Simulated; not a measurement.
SrSnP:

```
CELL_PARAMETERS angstrom
4.38119 0.00000 0.00000
0.00000 4.38119 0.00000
0.00000 0.00000 8.98224
ATOMIC_POSITIONS crystal
Sn 0.00000 0.50000 0.05263
Sn 0.50000 0.00000 0.94737
Sr 0.50000 0.00000 0.33254
Sr 0.00000 0.50000 0.66746
P 0.50000 0.00000 0.67394
P 0.00000 0.50000 0.32606
```

The cell is a database's computed one.

* Program: an electronic-structure code
* Task: relaxation of cell and atoms
* Functional: PBEsol
* Potentials or basis: built-in PAW
* Cutoff: 420 eV (not typed: the program's choice for these potentials)
* k mesh: 6 × 6 × 3
* Occupations: fermi-dirac, width 0.05 eV
* Spin: no spin polarisation

At the start: volume 28.74 Å³/atom.

Question: How do energy, volume and symmetry change on relaxing?

Answer: It ends after 6 steps and the volume is 27.65 Å³/atom (-3.8 %); space group P4/nmm (No. 129, to 0.05 Å).

Step by step:
```tsv
step	energy change (eV)	largest force (eV/Å)	volume (Å³)
1	0.0000	0.1486	172.41
2	-0.0216	0.1712	162.29
3	-0.0345	0.0674	165.89
4	-0.0376	0.0199	165.96
5	-0.0377	0.0097	165.88
6	-0.0370	0.0096	165.88
```

Final structure:
```yaml
crystal:
  lattice:
    - [4.31871, 0.00000, 0.00000]
    - [0.00000, 4.31871, 0.00000]
    - [0.00000, 0.00000, 8.89382]
  atoms:
    - { symbol: Sn, position: [0.00000, 0.50000, 0.05177] }
    - { symbol: Sn, position: [0.50000, 0.00000, 0.94823] }
    - { symbol: Sr, position: [0.50000, 0.00000, 0.33227] }
    - { symbol: Sr, position: [0.00000, 0.50000, 0.66773] }
    - { symbol: P, position: [0.50000, 0.00000, 0.67162] }
    - { symbol: P, position: [0.00000, 0.50000, 0.32838] }
```

Caveat: the plane-wave basis is chosen anew once the cell has moved, so the energies of steps on either side of that aren't comparable; the PAW data sets come from PBE, with cores solved anew for the run's functional, which leaves a small shift of forces and pressure.

A run of the PBEsol cell relaxation behind this (6 atoms in its input) took 38 s of wall time on one thread of Intel Xeon at 2.3 GHz, with a peak memory of 0.49 GiB. The command was `dft run input.yaml --threads 1 --pin off --max-ram 3584MiB --backend cpu --events-out ev --progress --plain --runs-dir out`. The host was shared with other jobs. The program was a development build.
